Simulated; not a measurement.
# MoS₂: a line through a two-coordinate scan, part 2 of 2

How does the energy of MoS₂ (R3m, No. 160; 3 atoms in the cell) vary with lattice constant a (and b), at lattice constant c = 18.80 Å?

DFT LDA+D3(BJ), scalar-relativistic, plane waves, PAW.

**6. Grid point (3.140 Å, 18.80 Å)**

The input, input.yaml:

```yaml
crystal:
  lattice:
    - [1.57015, 0.9065265252, 6.2661333333]
    - [-1.57015, 0.9065265252, 6.2661333333]
    - [0.0, -1.8130530503, 6.2661333333]
  atoms:
    - { symbol: Mo, position: [6.75998e-05, 6.75998e-05, 6.75998e-05] }
    - { symbol: S, position: [0.7581661549, 0.7581661549, 0.7581661549] }
    - { symbol: S, position: [0.5750662452, 0.5750662452, 0.5750662452] }
basis:
  ecutwfc: 420
kpoints:
  mp_grid: { grid: [12, 12, 12] }
hamiltonian:
  xc: lda
  pseudopotentials: { kind: paw, paw: { folder: soft_1 } }
  dispersion: d3bj
scf:
  occupations: { method: gaussian, width: 0.03 }
output:
  forces: true
  stress: true
  eigenvalues: true
  write_density: true
  write_potential: true
  elf: true
  volumetric_format: npy
```

Started as:

```console
$ dft run input.yaml --threads 1 --pin off --max-ram 2048MiB --backend cpu --events-out ev --progress --plain --runs-dir out
```

The program printed:

```text
Warning: <dir> the record states the generating functional pbe (its physics header spells it `PBE`), which answers neither for hamiltonian.xc's functional nor for the lda family's — results may be inconsistent (PPs are generated against a specific XC)
Warning: <dir> the record states the generating functional pbe (its physics header spells it `PBE`), which answers neither for hamiltonian.xc's functional nor for the lda family's — results may be inconsistent (PPs are generated against a specific XC)
Warning: the engine holds no damping parameters fitted to this dispersion correction and functional, so the run takes those fitted to pbe (hamiltonian.dispersion, under Limitations)
Warning: RAYON_NUM_THREADS=1 ignored (pool sized by the plan → 1); use --threads N
basis.fft_grid_basis auto: the FFT boxes are laid along the combinations [[1, -1, 0], [0, 1, 0], [0, -1, 1]] of the cell's own vectors, 3.140, 6.523 and 3.140 Å long. The dense box has 24×45×24 points. Along the cell's own vectors, as sized, it would have 45×45×45, 3.52 times as many. Of the 6 symmetry operations that the crystal satisfies within crystal.symmetry.tolerance (time reversal apart; of a slab, those that keep its plane) the dense box along the cell's own vectors carries 6, and the one as laid loses 4 of those. basis.fft_grid_basis: typed keeps the cell's own vectors: state it where this run's energies or levels are differenced outside the engine with another run's, or held beside a run that keeps those vectors. Those combinations have planes normal to reciprocal vector 3, as the cell's own vectors have. Each planar average written beside output.write_density, output.write_potential has a row for each plane of the box: 24. The volumetric files lie along those combinations, not along the cell's own vectors: a cube or XSF file states them, and fields.json those of NumPy files.
Engine: dft, aarch64-unknown-linux-gnu
Pseudopotentials: kind: paw
Pseudopotential: Mo, paw, valence charge 14, recommended cutoff 420 eV (normal), <dir>
Pseudopotential: S, paw, valence charge 6, recommended cutoff 420 eV (normal), <dir>
Functional definition: SPW92
  exchange = slater_x
  correlation = pw_c
Crystal: 3 atoms, lattice volume = 53.515 Å³
Basis set: ecut = 420 eV, 1029 PW (Γ), FFT grids on a1−a2, a2, −a2+a3
Bands: 17, of which v1, the nominal top of the filled ones, is band 13 counted from 1 (12 counted from 0)
Symmetry: 6 space group operations
Space group: R3m (ITA 160), of the structure as read, at distance tolerance 3.8e-5 Å
k-points: 189 of 1728 (time reversal used)
Non-local potential: Mo, projectors of the file, l = 0: 3, l = 1: 2, l = 2: 2, l = 3: 1
Non-local potential: S, projectors of the file, l = 0: 2, l = 1: 2, l = 2: 1
PAW form: soft (Blöchl's): semilocal exchange-correlation on the pseudo side does not see the compensation charge
PAW frozen core: Mo, regenerated for the run's functional, and the local potential with it (the file was generated under x = pbe(κ = 0.804, μ = 0.2195149727645171), c = pbe(β = 0.06672455060314922))
PAW frozen core: S, regenerated for the run's functional, and the local potential with it (the file was generated under x = pbe(κ = 0.804, μ = 0.2195149727645171), c = pbe(β = 0.06672455060314922))
PAW one-centre angular grid: Mo, 590 points (default); XC on 64 Gauss nodes
PAW one-centre angular grid: S, 110 points (default); XC on 64 Gauss nodes
Initial density: superposition of atomic densities (chi_scale 0.1, normalization cell, long waves kept (reshape's long-wave potential 0.09 eV rms))
Initial wavefunctions: pseudopotential atomic-orbital guess
Functional: x = slater, c = lda
SCF iter   1: F=—  HF=-6586.560653 eV  |F-HF|=—  |Δ(HF+E_count)|=         —  Δρ=5.77e-2  dr2=2.50e0  ethr=3.10e-3  ⟨swp⟩=6.2  Hψ=18965  notcnv=0
preconditioner: auto → none  [insulator: Δε(μ)=0.659 eV  Ē_g=7.958 eV  σ=0.030 eV  W_gap=1.00  n_scr=16 (ndim 8)  ℏωp=21.5 eV  f_vac=0.000  D(μ)=0.00/eV (n_scr^D=0)  ε∞_Penn≈8.3]
SCF iter   2: F=—  HF=-6585.796208 eV  |F-HF|=—  |Δ(HF+E_count)|=   7.64e-1  Δρ=2.45e-2  dr2=7.52e-1  ethr=3.10e-3  ⟨swp⟩=3.0  Hψ=8540  notcnv=0
SCF iter   3: F=—  HF=-6585.696971 eV  |F-HF|=—  |Δ(HF+E_count)|=   9.92e-2  Δρ=1.35e-2  dr2=1.05e-1  ethr=2.89e-3  ⟨swp⟩=2.6  Hψ=4994  notcnv=0
SCF iter   4: F=—  HF=-6585.677600 eV  |F-HF|=—  |Δ(HF+E_count)|=   1.94e-2  Δρ=1.37e-3  dr2=2.44e-3  ethr=4.04e-4  ⟨swp⟩=2.6  Hψ=5256  notcnv=0
SCF iter   5: F=—  HF=-6585.677220 eV  |F-HF|=—  |Δ(HF+E_count)|=   3.81e-4  Δρ=3.20e-4  dr2=3.35e-5  ethr=9.37e-6  ⟨swp⟩=2.4  Hψ=5312  notcnv=0
SCF iter   6: F=—  HF=-6585.677227 eV  |F-HF|=—  |Δ(HF+E_count)|=   7.67e-6  Δρ=5.56e-5  dr2=7.95e-7  ethr=1.29e-7  ⟨swp⟩=2.5  Hψ=5471  notcnv=0
SCF iter   7: F=-6585.677227 eV  HF=-6585.677227 eV  |F-HF|=9.83e-9  |Δ(HF+E_count)|=   1.08e-7  Δρ=7.10e-6  dr2=1.96e-8  ethr=3.85e-10  ⟨swp⟩=13.3  Hψ=27688  notcnv=0
SCF 1 converged in 7 iterations: F = -6585.677227 eV  dr2 = 1.96e-8
SCF converged after 7 iterations
Free energy (F): -6585.677227 eV
Harris-Foulkes:  -6585.677227 eV  (|F-HF|=9.83e-9)
Internal energy: -6585.677227 eV  (E = F + TS)
E sigma→0 (E₀):  -6585.677227 eV
Fermi energy:    10.657408 eV
--- Per-component energies (eV) ---
  E_band       = -155.866240
  E_kinetic    = 628.156911
  E_local      = -1818.555865  (includes V_loc(G=0)·N_el)
  E_nonlocal   = 223.875555
  E_hartree    = 687.964807
  E_xc         = -349.614532
  E_vxc        = -382.670273  (∫ρ·V_xc dr)
  E_paw        = -4252.868272  (= ΣΔE_a)
  E_vpaw       = -182.603219  (= ΣTr[D̂ρ^β])
  E_aug_tail   = 0.000046  (compensation charges beyond the density's cutoff)
  E_ewald      = -1704.141584
  E_disp       = -1.273505  (pairwise vdW)
  E_core_change = 0.779211  (= ΣΔE_core)
  E_smearing   = -0.000000  (= −TS)
  E_closure    = 0.000000  (closes the sum)
  Σ components = -6585.677227   (vs F -6585.677227, Δ=0.00e0)
--- Forces (eV/Å), atoms counted from 1 ---
  atom   1  Mo     0.00000000    -0.00000000    -0.00699593
  atom   2  S     -0.00000000    -0.00000000    -2.67169100
  atom   3  S      0.00000000     0.00000000     2.67867764
  max |Σ_I F_I| component: 9.29e-6 eV/Å
--- Stress (GPa, compression-positive) ---
      -13.515876       0.000000       0.000000
        0.000000     -13.515876      -0.000000
        0.000000      -0.000000     -31.905071
  P = ⅓ Tr σ = -19.6456 GPa (-196.456 kbar)
--- Band table (eV; the first three rows and the last of 189) ---
  k-point 0: bands = ["-50.7034", "-24.8901", "-24.5973", "-24.5973", "-3.9921", "-2.5358", "3.9406", "8.2531", "8.2531", "8.9420", "9.2144", "9.2144", "9.4102", "12.6956", "12.6956", "12.8288", "12.8288"]
  k-point 1: bands = ["-50.7005", "-24.8851", "-24.6244", "-24.6036", "-3.8840", "-2.4868", "4.0804", "7.9928", "8.3630", "8.6288", "9.0076", "9.0395", "9.6628", "12.4045", "12.6452", "12.7077", "12.8547"]
  k-point 2: bands = ["-50.6928", "-24.8715", "-24.6979", "-24.6206", "-3.5729", "-2.3458", "4.4568", "7.3464", "7.8495", "8.6208", "8.6770", "9.0720", "9.4444", "11.7207", "12.5092", "12.7624", "13.1105"]
  k-point 188: bands = ["-50.7034", "-24.8902", "-24.5973", "-24.5973", "-3.5198", "-3.2006", "5.2955", "6.6136", "8.2277", "8.2277", "9.2661", "9.2661", "10.2563", "12.6107", "12.6107", "12.8683", "12.8683"]
```

Run time: 41 s. Hardware: 1 thread of Arm Neoverse N1, shared host; peak memory 0.43 GiB.

The maps below are laid out on this run's own conventional cell (a, b, c = 3.140, 3.140, 18.798 Å).

Density in a lattice plane of the grid's cell (edges 3.14 and 18.80 Å, at 0.333 of the third edge), which holds Mo and S.

Ten even steps from '0' (0.02 e/Å³) to '9' (6.37 e/Å³):
```
000111
000101
000000
000000
010000
000000
010000
000000
000000
000000
000000
000000
000595
000252
000000
000000
000000
000101
000111
010000
```
Columns run along the first of these edges and rows up along the second, over one cell in 6 and 20 even steps from the bottom left corner. Atoms in the plane (fractional): Mo at (0.67, 0.33), S at (0.67, 0.09), S at (0.67, 0.91).

ELF in the same plane.

Values, 12 rows by 6 columns:
```
0.72 0.20 0.70 0.63 0.00 0.60
0.05 0.06 0.05 0.20 0.43 0.21
0.71 0.84 0.71 0.23 0.06 0.26
0.25 0.36 0.28 0.33 0.49 0.33
0.71 0.84 0.71 0.23 0.06 0.26
0.05 0.07 0.05 0.02 0.01 0.02
0.72 0.77 0.70 0.35 0.17 0.34
0.25 0.28 0.28 0.73 0.38 0.71
0.72 0.77 0.70 0.35 0.17 0.34
0.05 0.07 0.05 0.20 0.40 0.19
0.72 0.20 0.70 0.63 0.00 0.60
0.27 0.45 0.26 0.16 0.16 0.16
```
Columns run along the first of these edges and rows up along the second, over one cell in 6 and 12 even steps from the bottom left corner. Atoms in the plane (fractional): Mo at (0.67, 0.33), S at (0.67, 0.09), S at (0.67, 0.91).

Both are smooth fields of the valence electrons: close to the nuclei they are not physical.

The highest ELF values outside the cores: 0.93 beside S, off the lines to its neighbours, 0.8 Å from S; 0.86 on the S–Mo line, 0.8 Å from S; 0.86 in the shell around S, 0.8 Å from S.

That is 215 meV/atom from the zero.

**7. Variant: n_extra_bands 32**

input.yaml: that of step 6 with these lines changed.

```diff
@@ -19,9 +19,6 @@
   occupations: { method: gaussian, width: 0.03 }
+  n_extra_bands: 32
 output:
   forces: true
+  eigenvalues: true
   stress: true
-  eigenvalues: true
-  write_density: true
-  write_potential: true
-  elf: true
-  volumetric_format: npy
```

Started as:

```console
$ dft run input.yaml --threads 1 --pin off --max-ram 2048MiB --backend cpu --events-out ev --progress --plain --runs-dir out
```

The program printed, shortened:

```text
Warning: <dir> the record states the generating functional pbe (its physics header spells it `PBE`), which answers neither for hamiltonian.xc's functional nor for the lda family's — results may be inconsistent (PPs are generated against a specific XC)
[...]
Warning: the engine holds no damping parameters fitted to this dispersion correction and functional, so the run takes those fitted to pbe (hamiltonian.dispersion, under Limitations)
Warning: RAYON_NUM_THREADS=1 ignored (pool sized by the plan → 1); use --threads N
[...]
scf.n_extra_bands = 32 over 13 filled bands (N_el = 26.0): the run solves 45 bands
[...]
[... 4 set-up lines as earlier in the session ...]
[...]
Crystal: 3 atoms, lattice volume = 53.515 Å³
Basis set: ecut = 420 eV, 1029 PW (Γ), FFT grids on a1−a3, a2−a3, a3
Bands: 45, of which v1, the nominal top of the filled ones, is band 13 counted from 1 (12 counted from 0)
[... 2 set-up lines as earlier in the session ...]
k-points: 189 of 1728 (time reversal used)
[...]
SCF iter   1: F=—  HF=-6586.561261 eV  |F-HF|=—  |Δ(HF+E_count)|=         —  Δρ=5.77e-2  dr2=2.50e0  ethr=3.10e-3  ⟨swp⟩=6.4  Hψ=44040  notcnv=0  defer=1293
[...]
SCF iter   7: F=-6585.677227 eV  HF=-6585.677227 eV  |F-HF|=4.27e-8  |Δ(HF+E_count)|=   6.99e-7  Δρ=1.13e-5  dr2=6.34e-8  ethr=3.85e-10  ⟨swp⟩=12.1  Hψ=63882  notcnv=0
[...]
SCF converged after 7 iterations
Free energy (F): -6585.677227 eV
[...]
E sigma→0 (E₀):  -6585.677227 eV
Fermi energy:    10.657382 eV
[...]
--- Forces (eV/Å), atoms counted from 1 ---
  atom   1  Mo    -0.00000000    -0.00000000    -0.00699659
  atom   2  S      0.00000000    -0.00000000    -2.67166865
  atom   3  S      0.00000000     0.00000000     2.67866640
[...]
--- Stress (GPa, compression-positive) ---
      -13.515904       0.000000       0.000000
        0.000000     -13.515904      -0.000000
        0.000000      -0.000000     -31.905383
  P = ⅓ Tr σ = -19.6457 GPa (-196.457 kbar)
--- Band table (eV; the first three rows and the last of 189) ---
[...]
```

It took 64 s on 1 thread of Arm Neoverse N1, shared host; peak memory 0.64 GiB.

| run | ending | energy change | pressure (GPa) | gap (eV) | force (eV/Å) | cycles | time |
| --- | --- | --- | --- | --- | --- | --- | --- |
| step 6 | converged | 0 | -19.6 | 0.80 | 2.68 | 7 | 41 s |
| variant | converged | 0.0 meV/atom | -19.6 | 0.80 | 2.68 | 7 | 64 s |

Energy and cycle count are those of the reference, so the change (band count) left the result and the number of cycles as they were.

**8. The run at (3.187 Å, 18.80 Å)**

input.yaml: that of step 6 with these lines changed.

```diff
@@ -2,5 +2,5 @@
   lattice:
-    - [1.57015, 0.9065265252, 6.2661333333]
-    - [-1.57015, 0.9065265252, 6.2661333333]
-    - [0.0, -1.8130530503, 6.2661333333]
+    - [1.59335, 0.9199210514, 6.2661333333]
+    - [-1.59335, 0.9199210514, 6.2661333333]
+    - [0.0, -1.8398421028, 6.2661333333]
   atoms:
@@ -23,5 +23 @@
   eigenvalues: true
-  write_density: true
-  write_potential: true
-  elf: true
-  volumetric_format: npy
```

Started as:

```console
$ dft run input.yaml --threads 1 --pin off --max-ram 2048MiB --backend cpu --events-out ev --progress --plain --runs-dir out
```

The program printed, shortened:

```text
Warning: <dir> the record states the generating functional pbe (its physics header spells it `PBE`), which answers neither for hamiltonian.xc's functional nor for the lda family's — results may be inconsistent (PPs are generated against a specific XC)
[...]
Warning: the engine holds no damping parameters fitted to this dispersion correction and functional, so the run takes those fitted to pbe (hamiltonian.dispersion, under Limitations)
Warning: RAYON_NUM_THREADS=1 ignored (pool sized by the plan → 1); use --threads N
[...]
[... 4 set-up lines as earlier in the session ...]
[...]
Crystal: 3 atoms, lattice volume = 55.108 Å³
Basis set: ecut = 420 eV, 1077 PW (Γ), FFT grids on a1−a3, a2−a3, a3
Bands: 17, of which v1, the nominal top of the filled ones, is band 13 counted from 1 (12 counted from 0)
[... 2 set-up lines as earlier in the session ...]
k-points: 189 of 1728 (time reversal used)
[...]
SCF iter   1: F=—  HF=-6586.396519 eV  |F-HF|=—  |Δ(HF+E_count)|=         —  Δρ=5.84e-2  dr2=2.53e0  ethr=3.10e-3  ⟨swp⟩=6.2  Hψ=18768  notcnv=0
[...]
SCF iter   7: F=-6585.524989 eV  HF=-6585.524989 eV  |F-HF|=3.43e-8  |Δ(HF+E_count)|=   1.27e-7  Δρ=9.28e-6  dr2=4.72e-8  ethr=3.85e-10  ⟨swp⟩=8.0  Hψ=17801  notcnv=0
[...]
SCF converged after 7 iterations
Free energy (F): -6585.524989 eV
[...]
E sigma→0 (E₀):  -6585.524989 eV
Fermi energy:    10.250400 eV
[...]
--- Forces (eV/Å), atoms counted from 1 ---
  atom   1  Mo     0.00000000     0.00000000    -0.00618139
  atom   2  S     -0.00000000    -0.00000000    -2.81318120
  atom   3  S     -0.00000000     0.00000000     2.81935152
[...]
--- Stress (GPa, compression-positive) ---
      -17.002110      -0.000000       0.000000
       -0.000000     -17.002110      -0.000000
       -0.000000      -0.000000     -32.591418
  P = ⅓ Tr σ = -22.1985 GPa (-221.985 kbar)
--- Band table (eV; the first three rows and the last of 189) ---
  k-point 0: bands = ["-51.2083", "-25.3666", "-25.1222", "-25.1222", "-4.2678", "-2.8459", "3.6447", "7.7832", "7.7832", "8.6416", "8.6854", "8.6854", "9.0499", "12.1088", "12.1088", "12.2519", "12.2519"]
[...]
```

Run time: 30 s. Hardware: 1 thread of Arm Neoverse N1, shared host; peak memory 0.44 GiB.

On the map this point reads 266 meV/atom.

**9. Results**

What follows sums up all 2 parts.

| lattice constant a (and b) (Å) | step | energy (meV/atom) | slope (meV/atom per Å) | pressure (GPa) | band gap on the k-mesh (eV) | largest force on an atom (eV/Å) |
| --- | --- | --- | --- | --- | --- | --- |
| 3.001 | 3 | 148 | −60 | −8.7 | 0.851 | 2.12 |
| 3.047 | 4 | 155 | 321 | −13.0 | 0.880 | 2.33 |
| 3.094 | 5 | 177 | 659 | −16.6 | 0.845 | 2.52 |
| 3.140 | 6 | 215 | 958 | −19.6 | 0.804 | 2.68 |
| 3.187 | 8 | 266 | 1223 | −22.2 | 0.774 | 2.82 |

Energies count from the relaxed crystal. Slopes come from the forces (and the stress, where the cell changes), not from differences of energies.

```
                                               run       outcome
step 7, run with n_extra_bands 32 (against step 6)  0.0 meV/atom
```

What this shows: The lowest point computed is at the end of the line, 3.001 Å, but the slope there points inward, so the minimum lies between it and the next point. The highest point computed, at 3.187 Å, lies 118 meV/atom above the lowest. This is one cut through a surface in two coordinates; the map's lowest point lies off it. The gap on the mesh closes on part of the grid.

These are semilocal Kohn-Sham gaps, which aren't the measured quantity. Such gaps usually fall short of the measured ones.
